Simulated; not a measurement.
# LaBi: elastic constants

Aim: the elastic tensor from the stress of slightly strained cells, and the moduli that follow. Runs: cell and atoms relaxed (PAW); reference run (PAW); cell relaxed at 20 GPa (PAW); at 20 GPa (PAW).

The COD entry's cell or inner coordinates are ideal or old and differ from later refinements, so a difference from it is no clean test against experiment.

Program: an electronic-structure code. Level of theory: DFT PBEsol, frozen-core PAW, scalar-relativistic unless said. These are calculated values, not measurements.

1 further run of the same task is left out (set aside as unsound or not needed).

**The experiment to reproduce.**

From “Tuning the electronic and the crystalline structure of LaBi by pressure”, 2016, arxiv:1607.03560, for a powder of LaBi: bulk modulus 52 ± 1 GPa.

The results are compared with them further down.

## Step 1: Starting point

Symmetry: Fm-3m, No. 225, cubic system. Conventional cell: a = 6.565 Å, b = 6.565 Å, c = 6.565 Å, α = 90.00°, β = 90.00°, γ = 90.00°. La (site symmetry m-3m) has 6 Bi at 3.28 Å as nearest neighbours. Bi (site symmetry m-3m) has 6 La at 3.28 Å as nearest neighbours.

As a file:

```cif
data_structure
_symmetry_space_group_name_H-M 'Fm-3m'
_symmetry_Int_Tables_number 225
_cell_length_a 6.5650
_cell_length_b 6.5650
_cell_length_c 6.5650
_cell_angle_alpha 90.000
_cell_angle_beta 90.000
_cell_angle_gamma 90.000
_cell_volume 282.95
loop_
_atom_site_label
_atom_site_type_symbol
_atom_site_symmetry_multiplicity
_atom_site_Wyckoff_symbol
_atom_site_fract_x
_atom_site_fract_y
_atom_site_fract_z
_atom_site_occupancy
La1 La 4 a 0.00000 0.00000 0.00000 1
Bi1 Bi 4 b 0.50000 0.00000 0.00000 1
```

Cartesian axes are those of the input's lattice vectors. The structure goes back to a database entry.

## Step 2: Cell and atoms relaxed, PAW

Input file input.yaml:

```yaml
crystal:
  lattice:
    - [0.0, 3.2825, 3.2825]
    - [3.2825, 0.0, 3.2825]
    - [3.2825, 3.2825, 0.0]
  atoms:
    - { symbol: La, position: [0.0, 0.0, 0.0] }
    - { symbol: Bi, position: [0.5, 0.5, 0.5] }
kpoints:
  mp_grid: { grid: [12, 12, 12] }
scf:
  occupations: { method: fermi_dirac, width: 0.08 }
hamiltonian:
  xc: pbesol
  pseudopotentials: { kind: paw }
relax:
  f_tol: 0.002
  max_steps: 80
  cell: {}
output:
  forces: true
  stress: true
```

On the command line:

```console
$ dft run input.yaml --threads 1 --pin off --max-ram 2048MiB --backend cpu --events-out ev --progress --plain --runs-dir out
```

The log of the run:

```text
Engine: dft
Pseudopotentials: kind: paw
Pseudopotential: La, paw, valence charge 11, recommended cutoff 420 eV (normal), La.paw
Pseudopotential: Bi, paw, valence charge 15, recommended cutoff 420 eV (normal), Bi.paw
Functional definition: PBEsol
  exchange = pbesol_x
  correlation = pbesol_c
Crystal: 2 atoms, lattice volume = 70.737 Å³
Basis set: ecut = 420 eV, 1411 PW (Γ), exchange–correlation on 64×64×64 points (8 copies of the dense FFT grid, shifted against one another)
Bands: 17, of which v1, the nominal top of the filled ones, is band 13 counted from 1 (12 counted from 0)
Symmetry: 48 space group operations
Space group: Fm-3m (ITA 225), of the structure as read, at distance tolerance 4.1e-5 Å
k-points: 72 of 1728
Non-local potential: La, projectors of the file, l = 0: 3, l = 1: 2, l = 2: 2, l = 3: 3
Non-local potential: Bi, projectors of the file, l = 0: 2, l = 1: 2, l = 2: 2, l = 3: 2
PAW form: soft (Blöchl's): semilocal exchange-correlation on the pseudo side does not see the compensation charge
PAW frozen core: La, regenerated for the run's functional, and the local potential with it (the file was generated under x = pbe(κ = 0.804, μ = 0.2195149727645171), c = pbe(β = 0.06672455060314922))
PAW frozen core: Bi, regenerated for the run's functional, and the local potential with it (the file was generated under x = pbe(κ = 0.804, μ = 0.2195149727645171), c = pbe(β = 0.06672455060314922))
PAW one-centre angular grid: La, 590 points (default); XC on 64 Gauss nodes
PAW one-centre angular grid: Bi, 590 points (default); XC on 64 Gauss nodes
Initial density: superposition of atomic densities (neutral atoms: chi_scale 0, normalization atom), corrected by the library's trained network
Initial wavefunctions: pseudopotential atomic-orbital guess
Functional: x = pbesol(κ = 0.804, μ = 0.12345679012345678), c = pbesol(β = 0.046)
SCF iter   1: F=—  HF=-18405.405603 eV  |F-HF|=—  |Δ(HF+E_count)|=         —  Δρ=1.80e-3  dr2=3.80e-3  ethr=1.77e-3  ⟨swp⟩=4.1  Hψ=5144  notcnv=0
preconditioner: auto → Kerker (q_TF=auto, 2.309 Å⁻¹)  [metal: Δε(μ)=0.074 eV  Ē_g=5.359 eV  σ=0.080 eV  W_gap=0.23  n_scr=14 (ndim 8)  ℏωp=12.5 eV  f_vac=0.000  D(μ)=0.29/eV (n_scr^D=0)]
SCF iter   2: F=—  HF=-18405.405475 eV  |F-HF|=—  |Δ(HF+E_count)|=   1.29e-4  Δρ=1.10e-3  dr2=1.43e-3  ethr=1.46e-5  ⟨swp⟩=2.0  Hψ=3026  notcnv=0
SCF iter   3: F=—  HF=-18405.405217 eV  |F-HF|=—  |Δ(HF+E_count)|=   2.57e-4  Δρ=3.27e-4  dr2=1.35e-4  ethr=5.51e-6  ⟨swp⟩=3.0  Hψ=2226  notcnv=0
SCF iter   4: F=—  HF=-18405.405189 eV  |F-HF|=—  |Δ(HF+E_count)|=   2.86e-5  Δρ=1.14e-4  dr2=1.51e-5  ethr=5.17e-7  ⟨swp⟩=3.0  Hψ=2208  notcnv=0
SCF iter   5: F=—  HF=-18405.405201 eV  |F-HF|=—  |Δ(HF+E_count)|=   1.25e-5  Δρ=3.71e-5  dr2=1.13e-6  ethr=5.82e-8  ⟨swp⟩=2.7  Hψ=1858  notcnv=0
SCF iter   6: F=-18405.405202 eV  HF=-18405.405202 eV  |F-HF|=2.67e-8  |Δ(HF+E_count)|=   5.35e-7  Δρ=9.03e-6  dr2=6.39e-8  ethr=3.85e-10  ⟨swp⟩=4.0  Hψ=6056  notcnv=0
SCF 1 converged in 6 iterations: F = -18405.405202 eV  dr2 = 6.39e-8
relax step   1: F+E_penalty+E_count = -18405.40520178 eV  Δ(F+E_penalty+E_count) = +0.000e0 eV  max|allowed force component| = 3.057e-29 eV/Å  Δτ_max = 0.0000 Å  P = -0.200 GPa  Ω = 70.737 Å³  (6 SCF iters, dr2 threshold 1.00e-7 eV, accepted)
Crystal: 2 atoms, lattice volume = 70.307 Å³
Basis set: ecut = 420 eV, 1363 PW (Γ), exchange–correlation on 64×64×64 points (8 copies of the dense FFT grid, shifted against one another)
Initial density: handed on by an earlier stage of this run
Initial wavefunctions: those handed on with the density
iter 1 solved again at ethr=1.75e-7 eV; its pass at ethr=3.10e-3 eV (dr2=4.56e-5 eV) is discarded
SCF iter   1: F=—  HF=-18405.405390 eV  |F-HF|=—  |Δ(HF+E_count)|=         —  Δρ=2.65e-4  dr2=1.19e-4  ethr=1.75e-7  ⟨swp⟩=3.0  Hψ=10418  notcnv=0
eigensolver tolerance schedule calibrated: the retry pair's looser diagonalisation under-reported the residual by θ = 0.62 (0.15/decade); ethr = c·dr2/N_el runs at the constant in force after the calibration composes with the one it found (an armed cap, an earlier calibration), c = 4.7e-2
preconditioner: auto → Kerker (q_TF=auto, 2.311 Å⁻¹)  [metal: Δε(μ)=0.074 eV  Ē_g=16.008 eV  σ=0.080 eV  W_gap=0.23  n_scr=14 (ndim 8)  ℏωp=21.7 eV  f_vac=0.000  D(μ)=0.29/eV (n_scr^D=0)]
SCF iter   2: F=—  HF=-18405.405360 eV  |F-HF|=—  |Δ(HF+E_count)|=   3.02e-5  Δρ=1.49e-4  dr2=3.33e-5  ethr=1.75e-7  ⟨swp⟩=2.1  Hψ=1556  notcnv=0
SCF iter   3: F=—  HF=-18405.405347 eV  |F-HF|=—  |Δ(HF+E_count)|=   1.33e-5  Δρ=2.37e-5  dr2=7.25e-7  ethr=6.05e-8  ⟨swp⟩=2.6  Hψ=2185  notcnv=0
SCF iter   4: F=-18405.405347 eV  HF=-18405.405347 eV  |F-HF|=1.49e-8  |Δ(HF+E_count)|=   1.42e-7  Δρ=7.63e-6  dr2=7.75e-8  ethr=1.82e-10  ⟨swp⟩=5.6  Hψ=5067  notcnv=0
SCF 2 converged in 4 iterations: F = -18405.405347 eV  dr2 = 7.75e-8
relax step   2: F+E_penalty+E_count = -18405.40534650 eV  Δ(F+E_penalty+E_count) = -1.447e-4 eV  max|allowed force component| = 1.290e-29 eV/Å  Δτ_max = 0.0000 Å  P = +0.119 GPa  Ω = 70.307 Å³  energy of the carried Pulay correction = +3.309e-5 eV  (4 SCF iters, dr2 threshold 1.00e-7 eV, accepted)
Crystal: 2 atoms, lattice volume = 70.467 Å³
iter 1 solved again at ethr=2.36e-8 eV; its pass at ethr=3.10e-3 eV (dr2=6.13e-6 eV) is discarded
SCF iter   1: F=—  HF=-18405.405400 eV  |F-HF|=—  |Δ(HF+E_count)|=         —  Δρ=9.88e-5  dr2=1.68e-5  ethr=2.36e-8  ⟨swp⟩=3.1  Hψ=10477  notcnv=0
eigensolver tolerance schedule calibrated: the retry pair's looser diagonalisation under-reported the residual by θ = 0.64 (0.12/decade); ethr = c·dr2/N_el runs at the constant in force after the calibration composes with the one it found (an armed cap, an earlier calibration), c = 6.5e-2
preconditioner: auto → Kerker (q_TF=auto, 2.311 Å⁻¹)  [metal: Δε(μ)=0.074 eV  Ē_g=5.319 eV  σ=0.080 eV  W_gap=0.23  n_scr=14 (ndim 8)  ℏωp=12.5 eV  f_vac=0.000  D(μ)=0.29/eV (n_scr^D=0)]
SCF iter   2: F=—  HF=-18405.405394 eV  |F-HF|=—  |Δ(HF+E_count)|=   5.76e-6  Δρ=5.52e-5  dr2=4.65e-6  ethr=2.36e-8  ⟨swp⟩=2.1  Hψ=1623  notcnv=0
SCF iter   3: F=—  HF=-18405.405393 eV  |F-HF|=—  |Δ(HF+E_count)|=   1.71e-6  Δρ=7.97e-6  dr2=8.82e-8  ethr=1.16e-8  ⟨swp⟩=3.0  Hψ=2313  notcnv=0
SCF iter   4: F=-18405.405393 eV  HF=-18405.405393 eV  |F-HF|=1.05e-9  |Δ(HF+E_count)|=   2.63e-8  Δρ=2.30e-6  dr2=6.20e-9  ethr=8.78e-11  ⟨swp⟩=5.1  Hψ=4699  notcnv=0
SCF 3 converged in 4 iterations: F = -18405.405393 eV  dr2 = 6.20e-9
relax step   3: F+E_penalty+E_count = -18405.40539262 eV  Δ(F+E_penalty+E_count) = -4.611e-5 eV  max|allowed force component| = 2.399e-29 eV/Å  Δτ_max = 0.0000 Å  P = -0.001 GPa  Ω = 70.467 Å³  energy of the carried Pulay correction = +2.079e-5 eV  (4 SCF iters, dr2 threshold 3.52e-8 eV, accepted)
Initial wavefunctions: pseudopotential atomic-orbital guess (no wavefunctions were taken with the density)
iter 1 solved again at ethr=3.13e-7 eV; its pass at ethr=3.10e-3 eV (dr2=8.13e-5 eV) is discarded
SCF iter   1: F=—  HF=-18405.405370 eV  |F-HF|=—  |Δ(HF+E_count)|=         —  Δρ=3.76e-6  dr2=1.05e-8  ethr=3.13e-7  ⟨swp⟩=3.2  Hψ=9252  notcnv=0
eigensolver tolerance schedule: the retry pair's looser diagonalisation over-reported the residual by 7768.38 of it (diagonalisation noise at 3.62 of the residual, at the tolerance the schedule requests for it); recorded, not acted on — ethr = c·dr2/N_el stays at c = 1.0e-1
preconditioner: auto → Kerker (q_TF=auto, 2.311 Å⁻¹)  [metal: Δε(μ)=0.074 eV  Ē_g=5.316 eV  σ=0.080 eV  W_gap=0.23  n_scr=14 (ndim 8)  ℏωp=12.5 eV  f_vac=0.000  D(μ)=0.29/eV (n_scr^D=0)]
SCF iter   2: F=—  HF=-18405.405370 eV  |F-HF|=—  |Δ(HF+E_count)|=   4.53e-7  Δρ=2.43e-6  dr2=4.34e-9  ethr=4.02e-11  ⟨swp⟩=3.9  Hψ=3568  notcnv=0
SCF iter   3: F=—  HF=-18405.405370 eV  |F-HF|=—  |Δ(HF+E_count)|=  2.55e-10  Δρ=1.26e-6  dr2=1.73e-9  ethr=1.67e-11  ⟨swp⟩=1.0  Hψ=1224  notcnv=0
SCF iter   4: F=—  HF=-18405.405370 eV  |F-HF|=—  |Δ(HF+E_count)|=  1.20e-10  Δρ=2.72e-7  dr2=6.35e-11  ethr=6.64e-12  ⟨swp⟩=2.0  Hψ=1508  notcnv=0
SCF iter   5: F=-18405.405370 eV  HF=-18405.405370 eV  |F-HF|=1.09e-11  |Δ(HF+E_count)|=    0.00e0  Δρ=9.57e-8  dr2=6.82e-12  ethr=1.00e-12  ⟨swp⟩=6.1  Hψ=6220  notcnv=0
SCF 4 converged in 5 iterations: F = -18405.405370 eV  dr2 = 6.82e-12
relax step   4: F+E_penalty+E_count = -18405.40536970 eV  Δ(F+E_penalty+E_count) = +2.292e-5 eV  max|allowed force component| = 1.778e-29 eV/Å  Δτ_max = 0.0000 Å  P = -0.001 GPa  Ω = 70.467 Å³  stress off target by 6.31e-4 GPa  SCF on the basis re-selected at this cell (its energy is not comparable with the rows above)  (5 SCF iters)
basis re-selected at this cell: Δ(F+E_penalty+E_count) = +2.292e-5 eV, ΔP = +0.000 GPa vs the last step (what re-selecting the basis moved, of the pressure what is left beyond the Pulay correction that the steps carried, after the strain that the cell walked since its last selection, with what the two solves' SCF thresholds leave and, on support functions, any second-order correction that the steps lacked; it is no measure of the basis error at this ecutwfc). This SCF's stress stands 6.31e-4 GPa from its target on what of the cell is left free (relax.cell.stress_tol is 5.00e-2 GPa) and its largest allowed force component is 1.78e-29 eV/Å (relax.f_tol is 2.00e-3 eV/Å): within both
SCF converged after 5 iterations
Free energy (F): -18405.405370 eV
Harris-Foulkes:  -18405.405370 eV  (|F-HF|=1.09e-11)
Internal energy: -18405.398777 eV  (E = F + TS)
E sigma→0 (E₀):  -18405.402073 eV
Entropy (-TS):   -0.006593 eV (-3.297 meV/atom)
Fermi energy:    10.217661 eV
--- Per-component energies (eV) ---
  E_band       = -143.843689
  E_kinetic    = 496.325912
  E_local      = -1936.267452  (includes V_loc(G=0)·N_el)
  E_nonlocal   = 656.781024
  E_hartree    = 641.716612
  E_xc         = -288.024148
  E_vxc        = -290.869386  (∫ρ·V_xc dr)
  E_paw        = -15839.321342  (= ΣΔE_a)
  E_vpaw       = -353.246518  (= ΣTr[D̂ρ^β])
  E_aug_tail   = -0.000475  (compensation charges beyond the density's cutoff)
  E_ewald      = -2136.868168
  E_core_change = 0.259262  (= ΣΔE_core)
  E_smearing   = -0.006593  (= −TS)
  E_closure    = 0.000000  (closes the sum)
  Σ components = -18405.405370   (vs F -18405.405370, Δ=0.00e0)
--- Forces (eV/Å), atoms counted from 1 ---
  atom   1  La    -0.00000000    -0.00000000    -0.00000000
  atom   2  Bi     0.00000000    -0.00000000    -0.00000000
  max |Σ_I F_I| component: 3.60e-29 eV/Å
--- Stress (GPa, compression-positive) ---
       -0.000631      -0.000000      -0.000000
       -0.000000      -0.000631      -0.000000
       -0.000000      -0.000000      -0.000631
  P = ⅓ Tr σ = -0.0006 GPa (-0.006 kbar)
--- Relaxed structure (3 steps of the walk, 3 accepted, 1 SCFs on fresh bases) ---
  F+E_penalty+E_count = -18405.40536970 eV   max|allowed force component| = 1.778e-29 eV/Å   (the final SCF, on the basis selected at the relaxed cell)
  cell:  # Å, volume = 70.4666 Å³
    - [2.140056253816148e-33, 3.278318474918458, 3.278318474918458]
    - [3.278318474918458, 1.019093547050185e-33, 3.278318474918458]
    - [3.278318474918458, 3.278318474918458, 1.9140471066945074e-38]
  atoms:
    - { symbol: La, position: [1.4515370709580118e-36, -9.16760255351074e-37, -1.3751403830242485e-36] }
    - { symbol: Bi, position: [0.5, 0.5, 0.5] }
```

Wall time 13 s (1 thread of Intel Xeon Platinum 8488C (Sapphire Rapids), shared host); peak memory 0.46 GiB.

Relaxation path:

```
step  energy from step 1 (eV/cell)  largest force component (eV/Å)  pressure (GPa)  volume (Å³)
   1                        0.0000                          0.0000           -0.20        70.74
   2                       -0.0001                          0.0000            0.12        70.31
   3                       -0.0002                          0.0000            0.00        70.47
   4                       -0.0002                          0.0000            0.00        70.47
```

Step 1 is the start. Step 4 repeats the geometry before on a plane-wave basis chosen anew for that cell, so the energy can jump there without any move; the table keeps such jumps.

| input's cell | before | after | change |
| --- | --- | --- | --- |
| a (Å) | 4.642 | 4.636 | -0.1 % |
| b (Å) | 4.642 | 4.636 | -0.1 % |
| c (Å) | 4.642 | 4.636 | -0.1 % |
| volume (Å³/atom) | 35.37 | 35.23 | -0.4 % |

(Continued in part 2 of 4.)
